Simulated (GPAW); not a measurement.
# InSb3 (Fm-3m) in GPAW: notebook, part 2 of 2

GPAW 26.7.0. Earlier steps stand in the parts before.

## 3. Relaxation of cell and atoms, PBEsol, target pressure 10 GPa, at which the enthalpy is minimised

File run.py:

```python
from ase import Atoms
from ase.filters import FrechetCellFilter
from ase.io import write
from ase.optimize import BFGS
from ase.units import GPa
from gpaw import GPAW, PW, setup_paths

setup_paths.insert(0, '.')

atoms = Atoms(['Sb', 'Sb', 'Sb', 'In'],
              cell=[[0.0, 3.794555, 3.794555],
                    [3.794555, 0.0, 3.794555],
                    [3.794555, 3.794555, 0.0]],
              scaled_positions=[[0.5, 0.5, 0.5],
                                [0.75, 0.75, 0.75],
                                [0.25, 0.25, 0.25],
                                [0.0, 0.0, 0.0]],
              pbc=True)

calc = GPAW(mode=PW(600),
            xc='PBEsol',
            kpts={'size': (5, 5, 5), 'gamma': True},
            occupations={'name': 'fermi-dirac', 'width': 0.05},
            nbands=45,
            convergence={'density': 1e-05, 'forces': 0.0001},
            maxiter=150,
            txt='gpaw.txt')
atoms.calc = calc
opt = BFGS(FrechetCellFilter(atoms, scalar_pressure=10 * GPa), trajectory='relax.traj', logfile='-')
done = opt.run(fmax=0.02, steps=60)
calc.write('gs.gpw')
write('result.traj', atoms)
print('Converged:', done)
print('Cell:', atoms.cell.cellpar().round(4))
print('Volume:', round(atoms.get_volume(), 4))
print(atoms.get_scaled_positions().round(5))
```

Potentials or basis: PAW data sets generated in the run's folder for this functional, pw.

Command:

```sh
$ gpaw-setup -f PBEsol In Sb
$ OMP_NUM_THREADS=1 python run.py
```

gpaw.txt:

```text
__  _  _
 | _ |_)|_||  |
 |__||  | ||/\| - 26.7.0

Input parameters:
  mode=PW(ecut=600.0),
  convergence={'density': 1e-05, 'forces': 0.0001},
  kpts=MonkhorstPack(size=(5, 5, 5), gamma=True),
  maxiter=150,
  nbands=45,
  occupations=Occupations(name='fermi-dirac', width=0.05),
  xc=XC(name='PBEsol')

Diagonalizing LCAO Hamiltonian
Converting LCAO to pw mode

                         Sb

                   Sb

             Sb

       In

Atoms  # Å, Bohr magnetons
|   | symbol |        x |        y |        z |    initial magnetic moments |
|---|--------|----------|----------|----------|-----------------------------|
| 0 |     Sb | 3.794555 | 3.794555 | 3.794555 | ( 0.0000,  0.0000,  0.0000) |
| 1 |     Sb | 5.691833 | 5.691833 | 5.691833 | ( 0.0000,  0.0000,  0.0000) |
| 2 |     Sb | 1.897277 | 1.897277 | 1.897277 | ( 0.0000,  0.0000,  0.0000) |
| 3 |     In | 0.000000 | 0.000000 | 0.000000 | ( 0.0000,  0.0000,  0.0000) |

Unit cell  # Å
| periodic |        x |        y |        z |  lengths |    angles |
|----------|----------|----------|----------|----------|-----------|
|      yes | 0.000000 | 3.794555 | 3.794555 | 5.366311 | 60.000000 |
|      yes | 3.794555 | 0.000000 | 3.794555 | 5.366311 | 60.000000 |
|      yes | 3.794555 | 3.794555 | 0.000000 | 5.366311 | 60.000000 |

Number of symmetries: 48
[... 565 lines left out ...]
|      yes |  3.580318 | 0.000000 |  3.580318 | 5.063334 | 60.000000 |
|      yes |  3.580318 | 3.580318 | -0.000000 | 5.063334 | 60.000000 |

Number of symmetries: 48
Symmetry operations  # r_c * U_cc + t_c -> r_c
|    | kind |            matrix            |
|----|------|------------------------------|
|  0 |  σ   |  1, 0, 0,  1, 0,-1,  1,-1, 0 |
|  1 |  C2  |  1, 0, 0,  1,-1, 0,  1, 0,-1 |
|  2 |  E   |  1, 0, 0,  0, 1, 0,  0, 0, 1 |
|  3 |  σ   |  1, 0, 0,  0, 0, 1,  0, 1, 0 |
|  4 |  C4  |  1, 0,-1,  1, 0, 0,  1,-1, 0 |
|  5 |  S6  |  1, 0,-1,  1,-1, 0,  1, 0, 0 |
|  6 |  σ   |  1, 0,-1,  0, 1,-1,  0, 0,-1 |
|  7 |  C3  |  1, 0,-1,  0, 0,-1,  0, 1,-1 |
|  8 |  S6  |  1,-1, 0,  1, 0, 0,  1, 0,-1 |
[... 254 lines left out ...]
       In

Atoms  # Å, Bohr magnetons
|   | symbol |         x |        y |         z |    initial magnetic moments |
|---|--------|-----------|----------|-----------|-----------------------------|
| 0 |     Sb |  3.574033 | 3.574033 |  3.574033 | ( 0.0000,  0.0000,  0.0000) |
| 1 |     Sb |  5.361050 | 5.361050 |  5.361050 | ( 0.0000,  0.0000,  0.0000) |
| 2 |     Sb |  1.787017 | 1.787017 |  1.787017 | ( 0.0000,  0.0000,  0.0000) |
| 3 |     In | -0.000000 | 0.000000 | -0.000000 | ( 0.0000,  0.0000,  0.0000) |

Unit cell  # Å
| periodic |         x |        y |        z |  lengths |    angles |
|----------|-----------|----------|----------|----------|-----------|
|      yes | -0.000000 | 3.574033 | 3.574033 | 5.054446 | 60.000000 |
|      yes |  3.574033 | 0.000000 | 3.574033 | 5.054446 | 60.000000 |
|      yes |  3.574033 | 3.574033 | 0.000000 | 5.054446 | 60.000000 |

Number of symmetries: 48
Symmetry operations  # r_c * U_cc + t_c -> r_c
|    | kind |            matrix            |
|----|------|------------------------------|
|  0 |  σ   |  1, 0, 0,  1, 0,-1,  1,-1, 0 |
|  1 |  C2  |  1, 0, 0,  1,-1, 0,  1, 0,-1 |
|  2 |  E   |  1, 0, 0,  0, 1, 0,  0, 0, 1 |
|  3 |  σ   |  1, 0, 0,  0, 0, 1,  0, 1, 0 |
|  4 |  C4  |  1, 0,-1,  1, 0, 0,  1,-1, 0 |
|  5 |  S6  |  1, 0,-1,  1,-1, 0,  1, 0, 0 |
|  6 |  σ   |  1, 0,-1,  0, 1,-1,  0, 0,-1 |
|  7 |  C3  |  1, 0,-1,  0, 0,-1,  0, 1,-1 |
|  8 |  S6  |  1,-1, 0,  1, 0, 0,  1, 0,-1 |
[... 236 lines left out ...]
Forces  # eV/Ang
|        x |        y |        z |
|----------|----------|----------|
| -0.00000 | -0.00000 |  0.00000 |  # Sb   0
| -0.00000 | -0.00000 |  0.00000 |  # Sb   1
|  0.00000 | -0.00000 | -0.00000 |  # Sb   2
|  0.00000 | -0.00000 | -0.00000 |  # In   3

# Writing to gs.gpw (mode='')
```

stdout:

```text
Step          Energy          fmax
BFGS:    0      -10.380536        2.272378
BFGS:    1      -10.589832        2.034131
BFGS:    2      -11.254780        0.069047
BFGS:    3      -11.255184        0.013192
Converged: True
Cell: [ 5.0544  5.0544  5.0544 60.     60.     60.    ]
Volume: 91.3073
[[0.5  0.5  0.5 ]
 [0.75 0.75 0.75]
 [0.25 0.25 0.25]
 [0.   0.   0.  ]]
```

Run time: 1.8 min. Hardware: 1 thread of Arm Neoverse V2, shared host; peak memory 0.25 GiB.

Results:

| Item | Value |
| --- | --- |
| Free energy | -16.9541 eV |
| Relaxed volume | 22.83 Å³/atom |
| Relaxed cell | a = 5.054 Å, b = 5.054 Å, c = 5.054 Å, α = 60.00°, β = 60.00°, γ = 60.00° |
| Space group after relaxing (to 0.05 Å) | Fm-3m (No. 225) |
| Energy change on relaxing (the enthalpy is what falls) | +60.1 meV/atom |
| Ionic steps | 4 |
| Pressure after relaxing | 10.1 GPa |
| Band gap on the k mesh | none (metal or under the smearing width) |

The path:
| step | energy change (eV) | largest force (eV/Å) | pressure (GPa) | volume (Å³) |
| --- | --- | --- | --- | --- |
| 1 | 0.0000 | 0.0000 | -3.33 | 109.27 |
| 2 | -0.0477 | 0.0000 | -2.22 | 106.64 |
| 3 | 0.2107 | 0.0000 | 9.52 | 91.79 |
| 4 | 0.2405 | 0.0000 | 10.09 | 91.31 |

Final structure:
```
Sb In
1.0
     0.00000    3.57403    3.57403
     3.57403    0.00000    3.57403
     3.57403    3.57403    0.00000
Sb In
3 1
Direct
  0.50000 0.50000 0.50000
  0.75000 0.75000 0.75000
  0.25000 0.25000 0.25000
  0.00000 0.00000 0.00000
```

Caveat: the real-space grid changes only in steps as the cell moves; the volume moved by over 15 % at a fixed basis, so the end points are rough.

## 4. Relaxation of cell and atoms, PBEsol, target pressure 20 GPa, at which the enthalpy is minimised

run.py: that of step 3 with these lines changed.

```diff
@@ -28,3 +28,3 @@
 atoms.calc = calc
-opt = BFGS(FrechetCellFilter(atoms, scalar_pressure=10 * GPa), trajectory='relax.traj', logfile='-')
+opt = BFGS(FrechetCellFilter(atoms, scalar_pressure=20 * GPa), trajectory='relax.traj', logfile='-')
 done = opt.run(fmax=0.02, steps=60)
```

Command:

```sh
$ gpaw-setup -f PBEsol In Sb
$ OMP_NUM_THREADS=1 python run.py
```

It took 2.3 min on 1 thread of Arm Neoverse V2, shared host; peak memory 0.25 GiB.

The run converged. Its results:

* Free energy: -16.3461 eV
* Relaxed volume: 21.17 Å³/atom
* Relaxed cell: a = 4.929 Å, b = 4.929 Å, c = 4.929 Å, α = 60.00°, β = 60.00°, γ = 60.00°
* Space group after relaxing (to 0.05 Å): Fm-3m (No. 225)
* Energy change on relaxing (the enthalpy is what falls): +212.2 meV/atom
* Ionic steps: 5
* Pressure after relaxing: 19.9 GPa
* Band gap on the k mesh: none (metal or under the smearing width)

Step by step:
| step | energy change (eV) | largest force (eV/Å) | pressure (GPa) | volume (Å³) |
| --- | --- | --- | --- | --- |
| 1 | 0.0000 | 0.0000 | -3.33 | 109.27 |
| 2 | -0.0700 | 0.0000 | -1.25 | 104.71 |
| 3 | 0.3205 | 0.0000 | 11.57 | 90.13 |
| 4 | 1.0201 | 0.0000 | 22.26 | 83.38 |
| 5 | 0.8487 | 0.0000 | 19.86 | 84.69 |

Final structure:
```
Sb In
1.0
     0.00000    3.48546    3.48546
     3.48546    0.00000    3.48546
     3.48546    3.48546    0.00000
Sb In
3 1
Direct
  0.50000 0.50000 0.50000
  0.75000 0.75000 0.75000
  0.25000 0.25000 0.25000
  0.00000 0.00000 0.00000
```

Levels at points of the mesh, in eV from the Fermi level:
```
           k point  band 25  band 26  band 27  band 28  band 29  band 30  band 31  band 32  band 33  band 34
(0.00, 0.00, 0.00)    -3.28    -3.28    -3.22    -3.22    -3.22    -1.20    -1.20    -1.20    -1.15     3.20
```

Caveat: the real-space grid changes only in steps as the cell moves; the volume moved by over 15 % at a fixed basis, so the end points are rough. The run has no spin-orbit coupling, so splittings on Sb are missing.

## 5. Relaxation of cell and atoms, PBEsol, target pressure 30 GPa, at which the enthalpy is minimised

run.py: that of step 4 with these lines changed.

```diff
@@ -28,3 +28,3 @@
 atoms.calc = calc
-opt = BFGS(FrechetCellFilter(atoms, scalar_pressure=20 * GPa), trajectory='relax.traj', logfile='-')
+opt = BFGS(FrechetCellFilter(atoms, scalar_pressure=30 * GPa), trajectory='relax.traj', logfile='-')
 done = opt.run(fmax=0.02, steps=60)
```

Command:

```sh
$ gpaw-setup -f PBEsol In Sb
$ OMP_NUM_THREADS=1 python run.py
```

It took 2.7 min on 1 thread of Arm Neoverse V2, shared host; peak memory 0.25 GiB.

Results (log left out):

* Free energy: -15.5879 eV
* Relaxed volume: 19.94 Å³/atom
* Relaxed cell: a = 4.832 Å, b = 4.832 Å, c = 4.832 Å, α = 60.00°, β = 60.00°, γ = 60.00°
* Space group after relaxing (to 0.05 Å): Fm-3m (No. 225)
* Energy change on relaxing (the enthalpy is what falls): +401.8 meV/atom
* Ionic steps: 6
* Pressure after relaxing: 30.0 GPa
* Band gap on the k mesh: none (metal or under the smearing width)

The path:
```tsv
step	energy change (eV)	largest force (eV/Å)	pressure (GPa)	volume (Å³)
1	0.0000	0.0000	-3.33	109.27
2	-0.0790	0.0000	-0.14	102.82
3	0.4500	0.0000	13.79	88.50
4	2.0158	0.0000	35.08	77.76
5	1.5720	0.0000	29.54	79.96
6	1.6073	0.0000	29.99	79.77
```

Final structure:
```
Sb In
1.0
     0.00000    3.41673    3.41673
     3.41673    0.00000    3.41673
     3.41673    3.41673    0.00000
Sb In
3 1
Cartesian
  3.4167 3.4167 3.4167
  5.1251 5.1251 5.1251
  1.7084 1.7084 1.7084
  0.0000 0.0000 0.0000
```

Levels at points of the mesh, in eV from the Fermi level:
| k point | band 25 | band 26 | band 27 | band 28 | band 29 | band 30 | band 31 | band 32 | band 33 | band 34 |
| --- | --- | --- | --- | --- | --- | --- | --- | --- | --- | --- |
| (0.00, 0.00, 0.00) | -3.56 | -3.56 | -3.53 | -3.53 | -3.53 | -1.42 | -1.42 | -1.42 | -0.90 | 3.05 |

Caveat: the real-space grid changes only in steps as the cell moves; the volume moved by over 15 % at a fixed basis, so the end points are rough. Spin-orbit coupling is left out, which matters for the levels of Sb.

## 6. Summary

```csv
cell,target pressure,gap on the mesh (eV),pressure (GPa)
relaxed to 5 GPa,5 GPa,none,5.0
relaxed to 10 GPa,10 GPa,none,10.1
relaxed to 20 GPa,20 GPa,none,19.9
relaxed to 30 GPa,30 GPa,none,30.0
```

Alike in all rows: task relaxation of cell and atoms; level PBEsol; potentials or basis PAW data sets generated in the run's folder for this functional, pw; no spin polarisation; k mesh 5 × 5 × 5; cutoff (eV) 600; smearing fermi-dirac 0.05 eV.

Caveats: the real-space grid changes only in steps as the cell moves; the volume moved by over 15 % at a fixed basis, so the end points are rough (some runs).

Absolute energies hang on the potentials; compare differences alone.
